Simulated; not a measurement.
# Nudged elastic band run: W12C13F4

Input file:

```yaml
crystal:
  lattice:
    - [5.69954, 0.0, 0.0]
    - [-2.84977, 4.935946, 0.0]
    - [0.0, 0.0, 19.9954]
  atoms:
    - { symbol: W, position: [0.0, 0.0, 0.0500115] }
    - { symbol: C, position: [0.3333333, 0.1666667, 0.1199816] }
    - { symbol: W, position: [5.22e-06, 1.052e-05, 0.19273241] }
    - { symbol: C, position: [0.33337585, 0.16664095, 0.26254995] }
    - { symbol: W, position: [1.74e-05, 4.883e-05, 0.33933065] }
    - { symbol: C, position: [0.33333205, 0.16665583, 0.39602573] }
    - { symbol: W, position: [0.0, 0.5, 0.0500115] }
    - { symbol: C, position: [0.3333333, 0.6666667, 0.1199816] }
    - { symbol: W, position: [1.879e-05, 0.50004489, 0.19271973] }
    - { symbol: C, position: [0.3333564, 0.66670167, 0.26254275] }
    - { symbol: W, position: [6.893e-05, 0.50007005, 0.33933742] }
    - { symbol: C, position: [0.33339015, 0.66667283, 0.39604024] }
    - { symbol: W, position: [0.5, 0.0, 0.0500115] }
    - { symbol: C, position: [0.8333333, 0.1666667, 0.1199816] }
    - { symbol: W, position: [0.50000691, -3.49e-06, 0.19271043] }
    - { symbol: C, position: [0.8333171, 0.16672438, 0.2625528] }
    - { symbol: W, position: [0.50001094, -3.217e-05, 0.33934384] }
    - { symbol: C, position: [0.83335942, 0.16669468, 0.3960258] }
    - { symbol: W, position: [0.5, 0.5, 0.0500115] }
    - { symbol: C, position: [0.8333333, 0.6666667, 0.1199816] }
    - { symbol: W, position: [0.49996852, 0.49997053, 0.1927183] }
    - { symbol: C, position: [0.8332874, 0.66664113, 0.2625548] }
    - { symbol: W, position: [0.49990428, 0.49995907, 0.33933313] }
    - { symbol: C, position: [0.83325948, 0.66668455, 0.39600618] }
    - { symbol: C, position: [0.06209038, 0.65713499, 0.59941225] }
    - { symbol: F, position: [0.05908932, 0.43085047, 0.58038866] }
    - { symbol: F, position: [0.2832957, 0.87283531, 0.57517544] }
    - { symbol: F, position: [-0.15912721, 0.65479242, 0.57646216] }
    - { symbol: F, position: [0.06543568, 0.67010732, 0.66641071] }
basis:
  ecutwfc: 420.0
kpoints:
  mp_grid: { grid: [3, 3, 1] }
hamiltonian:
  xc: pbe
  pseudopotentials: { kind: paw, paw: { folder: soft_1 } }
scf:
  occupations: { method: fermi_dirac, width: 0.1 }
  lower_state_search: "off"
neb:
  images: 5
  f_tol: 0.03
  initial_path: idpp
  max_iterations: 31
  constraints: [{ sites: [0, 1, 6, 7, 12, 13, 18, 19] }]
  final_atoms:
    - { symbol: W, position: [0.0, 0.0, 0.0500115] }
    - { symbol: C, position: [0.33333334, 0.16666668, 0.1199816] }
    - { symbol: W, position: [-0.0003477, -0.00018699, 0.19277826] }
    - { symbol: C, position: [0.33299978, 0.16651616, 0.26193445] }
    - { symbol: W, position: [-0.00162885, -0.00079685, 0.33761124] }
    - { symbol: C, position: [0.32679524, 0.1633818, 0.39536815] }
    - { symbol: W, position: [2.0e-08, 0.50000004, 0.0500115] }
    - { symbol: C, position: [0.33333336, 0.66666672, 0.1199816] }
    - { symbol: W, position: [0.00078912, 0.50038273, 0.19347708] }
    - { symbol: C, position: [0.33437614, 0.66718824, 0.26253885] }
    - { symbol: W, position: [0.00318086, 0.50160609, 0.33831874] }
    - { symbol: C, position: [0.34426866, 0.67216933, 0.40753402] }
    - { symbol: W, position: [0.5, 0.0, 0.0500115] }
    - { symbol: C, position: [0.83333334, 0.16666668, 0.1199816] }
    - { symbol: W, position: [0.50073844, 0.00049534, 0.19279383] }
    - { symbol: C, position: [0.8330316, 0.16801069, 0.2634795] }
    - { symbol: W, position: [0.497082, -0.00059379, 0.33756172] }
    - { symbol: C, position: [0.83411915, 0.17563037, 0.40340678] }
    - { symbol: W, position: [0.50000002, 0.50000004, 0.0500115] }
    - { symbol: C, position: [0.83333336, 0.66666672, 0.1199816] }
    - { symbol: W, position: [0.5007395, 0.50021646, 0.19279335] }
    - { symbol: C, position: [0.83301913, 0.66502907, 0.26348202] }
    - { symbol: W, position: [0.49708874, 0.49770014, 0.33756575] }
    - { symbol: C, position: [0.83415181, 0.65855688, 0.40339615] }
    - { symbol: C, position: [0.32826969, 0.66419138, 0.47553009] }
    - { symbol: F, position: [-0.17591738, 1.16062506, 0.47058171] }
    - { symbol: F, position: [0.31912703, 0.84596043, 0.51386421] }
    - { symbol: F, position: [-0.1759793, 0.66352398, 0.47057005] }
    - { symbol: F, position: [0.31898589, 0.47323406, 0.51386741] }
  order_check: true
```

Command:

```bash
$ dft run input.yaml --threads 4 --pin off --max-ram 10240MiB --backend cpu --events-out ev --progress --plain --runs-dir out
```

Output, in part (warnings, iteration lines):

```
NEB end point (image 0): max|allowed force component| = 2.570e-2 eV/Å (the criterion of neb.relax_end_points is 1.000e-2)
NEB end point (image 6): max|allowed force component| = 1.041e-2 eV/Å (the criterion of neb.relax_end_points is 1.000e-2)
NEB iter   1: max|band force component| = 8.732e0 eV/Å  barrier→ = 8.4960 eV  barrier← = 10.7274 eV  Δτ_max = 0.2000 Å  (116 SCF iters)
NEB iter   2: max|band force component| = 5.575e0 eV/Å  barrier→ = 7.6643 eV  barrier← = 9.8957 eV  Δτ_max = 0.2000 Å  (72 SCF iters)
NEB iter   3: max|band force component| = 4.612e0 eV/Å  barrier→ = 6.8656 eV  barrier← = 9.0970 eV  Δτ_max = 0.1029 Å  (72 SCF iters)
NEB iter   4: max|band force component| = 3.474e0 eV/Å  barrier→ = 6.3715 eV  barrier← = 8.6029 eV  Δτ_max = 0.1034 Å  (68 SCF iters)
NEB iter   5: max|band force component| = 5.967e0 eV/Å  barrier→ = 5.7329 eV  barrier← = 7.9643 eV  Δτ_max = 0.0507 Å  (64 SCF iters)
NEB iter   6: max|band force component| = 1.793e0 eV/Å  barrier→ = 5.4419 eV  barrier← = 7.6733 eV  Δτ_max = 0.1020 Å  (60 SCF iters)
NEB iter   7: max|band force component| = 1.447e0 eV/Å  barrier→ = 5.1138 eV  barrier← = 7.3452 eV  Δτ_max = 0.1015 Å  (58 SCF iters)
NEB iter   8: max|band force component| = 1.961e0 eV/Å  barrier→ = 4.8421 eV  barrier← = 7.0735 eV  Δτ_max = 0.1042 Å  (57 SCF iters)
NEB iter   9: max|band force component| = 2.594e0 eV/Å  barrier→ = 4.6220 eV  barrier← = 6.8534 eV  Δτ_max = 0.2000 Å  (60 SCF iters)
NEB iter  10: max|band force component| = 1.965e0 eV/Å  barrier→ = 4.2977 eV  barrier← = 6.5291 eV  Δτ_max = 0.2000 Å  (65 SCF iters)
NEB iter  11: max|band force component| = 3.356e0 eV/Å  barrier→ = 3.7251 eV  barrier← = 5.9565 eV  Δτ_max = 0.1014 Å  (65 SCF iters)
NEB iter  12: max|band force component| = 4.025e0 eV/Å  barrier→ = 3.2074 eV  barrier← = 5.4388 eV  Δτ_max = 0.2000 Å  (59 SCF iters)
NEB iter  13: max|band force component| = 3.127e0 eV/Å  barrier→ = 2.0116 eV  barrier← = 4.2430 eV  Δτ_max = 0.2000 Å  (63 SCF iters)
NEB iter  14: max|band force component| = 2.618e1 eV/Å  barrier→ = 5.0177 eV  barrier← = 7.2491 eV  Δτ_max = 0.1014 Å  (63 SCF iters)
NEB iter  15: max|band force component| = 4.556e0 eV/Å  barrier→ = 2.1120 eV  barrier← = 4.3434 eV  Δτ_max = 0.2000 Å  (61 SCF iters)
NEB iter  16: max|band force component| = 3.156e0 eV/Å  barrier→ = 1.8855 eV  barrier← = 4.1169 eV  Δτ_max = 0.1999 Å  (61 SCF iters)
NEB iter  17: max|band force component| = 1.471e0 eV/Å  barrier→ = 2.1275 eV  barrier← = 4.3589 eV  Δτ_max = 0.1993 Å  (60 SCF iters)
NEB iter  18: max|band force component| = 2.324e0 eV/Å  barrier→ = 2.3149 eV  barrier← = 4.5463 eV  CI = image 5  Δτ_max = 0.2000 Å  (60 SCF iters)
NEB iter  19: max|band force component| = 1.878e0 eV/Å  barrier→ = 1.7597 eV  barrier← = 3.9911 eV  CI = image 5  Δτ_max = 0.2000 Å  (56 SCF iters)
NEB iter  20: max|band force component| = 1.869e0 eV/Å  barrier→ = 1.6834 eV  barrier← = 3.9148 eV  CI = image 4  Δτ_max = 0.2000 Å  (57 SCF iters)
NEB iter  21: max|band force component| = 2.453e0 eV/Å  barrier→ = 1.8526 eV  barrier← = 4.0840 eV  CI = image 5  Δτ_max = 0.2000 Å  (60 SCF iters)
NEB iter  22: max|band force component| = 1.747e0 eV/Å  barrier→ = 1.7399 eV  barrier← = 3.9713 eV  CI = image 4  Δτ_max = 0.2000 Å  (59 SCF iters)
NEB iter  23: max|band force component| = 2.407e0 eV/Å  barrier→ = 1.9955 eV  barrier← = 4.2269 eV  CI = image 5  Δτ_max = 0.2000 Å  (57 SCF iters)
NEB iter  24: max|band force component| = 1.518e0 eV/Å  barrier→ = 1.8820 eV  barrier← = 4.1134 eV  CI = image 4  Δτ_max = 0.2000 Å  (60 SCF iters)
NEB iter  25: max|band force component| = 3.148e0 eV/Å  barrier→ = 2.1726 eV  barrier← = 4.4040 eV  CI = image 5  Δτ_max = 0.2000 Å  (54 SCF iters)
```

The run was cut off at its time limit. The band didn't meet its force threshold, so its energies are provisional: the largest band force was still 3.15 eV/Å, and over the last iterations the top moved between 1.88 and 2.17 eV. Neighbouring images lie up to 4.1 Å apart, so the band is torn or far too coarse. Limits of this set-up: coarse k mesh, slab without dipole correction, no dispersion correction for a molecule that may bind weakly, a typed lattice constant that wasn't relaxed here.

Final band (atoms are numbered from 1 in the order of the input):

```csv
image,path coordinate (Å),energy (eV),C25–F26 (Å),C25–F28 (Å),C12–C25 (Å)
0,0.00,0.00,1.34,1.34,4.34
1,4.04,0.00,1.33,1.34,4.43
2,8.09,1.10,2.73,1.32,3.29
3,12.17,0.00,1.34,1.34,4.70
4,16.25,1.86,1.32,3.18,4.11
5,19.28,2.17,2.32,2.77,1.51
6,22.28,-2.23,2.83,2.83,1.36
```

Time of the run: 56 min on 4 threads of Arm Neoverse V2, on a shared host, peak memory 3.8 GiB.
